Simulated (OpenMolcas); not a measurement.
# Ag⁵⁺ among point charges: CASSCF and CASPT2 levels and susceptibility

Aim: the splitting of the states of Ag⁵⁺ in the field of 5 point charges, its lowest levels with spin-orbit coupling and its magnetic susceptibility.

Method: state-averaged CASSCF and CASPT2, spin-orbit coupling by RASSI with atomic mean-field integrals. Code: OpenMolcas 26.06.

## (1) Starting point

| Quantity | Value |
| --- | --- |
| Species | Ag⁵⁺ (silver, Z = 47, 42 electrons) |
| Basis | ANO-RCC-VDZP [6s5p3d1f], 43 functions |
| Scalar Hamiltonian | DKH2, point nucleus |
| Inactive shells | 1s 2s 2p 3s 3p 3d 4s 4p |
| Active space | 6 electrons in 5 orbitals (4d) |
| Some configurations of this space | 4d⁶ |
| Orbitals | optimised for each spin and parity, averaged over all roots |

The outer shells:

4d6
```
4d [↑↓][↑ ][↑ ][↑ ][↑ ]
```

The ion sits among 5 point charges of -2 e arranged as a square pyramid (C4v), 2.2 Å from the ion, with the axial distance 2.618 Å.

The work runs as a chain of OpenMolcas steps in one folder; each step below is one input file. Labels, J, g values, rates, χT and fits are worked out afterwards by a script from the matrices that RASSI stores.

## (2) Basis and integrals

a.inp reads:

```
&GATEWAY
Coord
1

Ag 0.0 0.0 0.0
Basis=ANO-RCC-VDZP
Group=NoSym
NoMove
AngMom=0.0 0.0 0.0
AMFI
XField
5 Angstrom 0
2.200000 0.000000 0.000000 -2.000000
0.000000 2.200000 0.000000 -2.000000
-2.200000 0.000000 0.000000 -2.000000
0.000000 -2.200000 0.000000 -2.000000
0.000000 0.000000 2.618000 -2.000000
&SEWARD
```

Started as:

```sh
$ OMP_NUM_THREADS=1 MOLCAS_MEM=1689 MOLCAS_PROJECT=a pymolcas a.inp > a.log
```

What it wrote:

```text
Basis set label: AG.ANO-RCC...6S5P3D1F.

      Electronic valence basis set:
      ------------------
      Associated Effective Charge  47.000000 au
      Associated Actual Charge     47.000000 au
      Nuclear Model: Point charge

      Shell  nPrim  nBasis  Cartesian Spherical Contaminant
         s      21       6        X
         p      18       5        X
         d      13       3                 X
         f       6       1                 X
                  Relativistic Douglas-Kroll-Hess integrals:
                    - DKH order of Hamiltonian: 2
                    - DKH order of Properties : 0
                  Atomic mean-field integrals
```

## (3) Reference wave functions, quintets, 5 roots

a.inp reads:

```
&RASSCF
FileOrb=start.orb
Symmetry=1
Spin=5
nActEl=6 0 0
Inactive=18
Ras2=5
CIRoot=5 5 1
SDav=5
CIMx=300
Iter=120 100
PrWF=0.3
OrbListing=Nothing
MaxOrb=0
>>> COPY $Project.JobIph JOB001
```

start.orb holds the contracted functions of the basis, ordered by shell, or the orbitals of the step before.

What it wrote, shortened:

```text
[...]
      Number of active orbitals                  5
[...]
      Spin quantum number                      2.0
[...]
      Active orbitals                            5
[...]
      Number of CSFs                             5
      Number of root(s) required                 5
[...]
      Convergence after  7 iterations
[...]
      Natural orbitals and occupation numbers for root  1
      sym 1:   1.000000   1.000000   2.000000   1.000000   1.000000
      Natural orbitals and occupation numbers for root  2
      sym 1:   1.000000   2.000000   1.000000   1.000000   1.000000
      Natural orbitals and occupation numbers for root  3
      sym 1:   1.000000   1.000000   2.000000   1.000000   1.000000
::    RASSCF root number  1 Total energy:  -5317.12828310
::    RASSCF root number  2 Total energy:  -5317.12521351
::    RASSCF root number  3 Total energy:  -5317.12521351
::    RASSCF root number  4 Total energy:  -5317.10109963
::    RASSCF root number  5 Total energy:  -5317.08757064
```

## (4) CASSCF: triplets, 45 roots

a.inp reads:

```
&RASSCF
FileOrb=start.orb
Symmetry=1
Spin=3
nActEl=6 0 0
Inactive=18
Ras2=5
CIRoot=45 45 1
SDav=45
CIMx=300
Iter=120 100
PrWF=0.3
OrbListing=Nothing
MaxOrb=0
>>> COPY $Project.JobIph JOB002
```

Started as:

```sh
$ OMP_NUM_THREADS=1 MOLCAS_MEM=1689 MOLCAS_PROJECT=a pymolcas a.inp > a.log
```

What it wrote, shortened:

```text
[...]
      Number of active orbitals                  5
[...]
      Spin quantum number                      1.0
[...]
      Active orbitals                            5
[...]
      Number of CSFs                            45
      Number of root(s) required                45
[...]
      Convergence after  7 iterations
[...]
      Natural orbitals and occupation numbers for root  1
      sym 1:   1.737672   1.182432   1.165717   1.615060   0.299119
      Natural orbitals and occupation numbers for root  2
      sym 1:   1.737672   1.615060   0.299119   1.182432   1.165717
      Natural orbitals and occupation numbers for root  3
      sym 1:   1.777978   1.912661   0.309055   1.000153   1.000153
::    RASSCF root number  1 Total energy:  -5317.02557554
::    RASSCF root number  2 Total energy:  -5317.02557554
::    RASSCF root number  3 Total energy:  -5317.02349832
[...]
::    RASSCF root number 27 Total energy:  -5316.97309585
::    RASSCF root number 28 Total energy:  -5316.97309585
::    RASSCF root number 29 Total energy:  -5316.97171744
::    RASSCF root number 30 Total energy:  -5316.97139008
```

## (5) CASSCF: singlets, 50 roots

a.inp reads:

```
&RASSCF
FileOrb=start.orb
Symmetry=1
Spin=1
nActEl=6 0 0
Inactive=18
Ras2=5
CIRoot=50 50 1
SDav=50
CIMx=300
Iter=120 100
PrWF=0.3
OrbListing=Nothing
MaxOrb=0
>>> COPY $Project.JobIph JOB003
```

What it wrote, shortened:

```text
[...]
      Number of active orbitals                  5
[...]
      Spin quantum number                      0.0
[...]
      Active orbitals                            5
[...]
      Number of CSFs                            50
      Number of root(s) required                50
[...]
      Convergence after  7 iterations
[...]
      Natural orbitals and occupation numbers for root  1
      sym 1:   1.967861   1.007864   0.606967   1.409443   1.007864
      Natural orbitals and occupation numbers for root  2
      sym 1:   1.001935   1.001935   0.715920   1.294671   1.985539
      Natural orbitals and occupation numbers for root  3
      sym 1:   1.752960   1.605563   0.408459   1.228583   1.004435
::    RASSCF root number  1 Total energy:  -5316.97555387
::    RASSCF root number  2 Total energy:  -5316.97502128
::    RASSCF root number  3 Total energy:  -5316.97378804
[...]
::    RASSCF root number 27 Total energy:  -5316.91096504
::    RASSCF root number 28 Total energy:  -5316.90522822
::    RASSCF root number 29 Total energy:  -5316.90522822
::    RASSCF root number 30 Total energy:  -5316.88955100
```

[end of part 1 of 2]

Cost: of two timed runs behind this, the shorter took 8 s of wall time and the longer 27 s, on one thread of Intel Xeon Platinum 8375C (Ice Lake). The hosts were shared with other jobs.
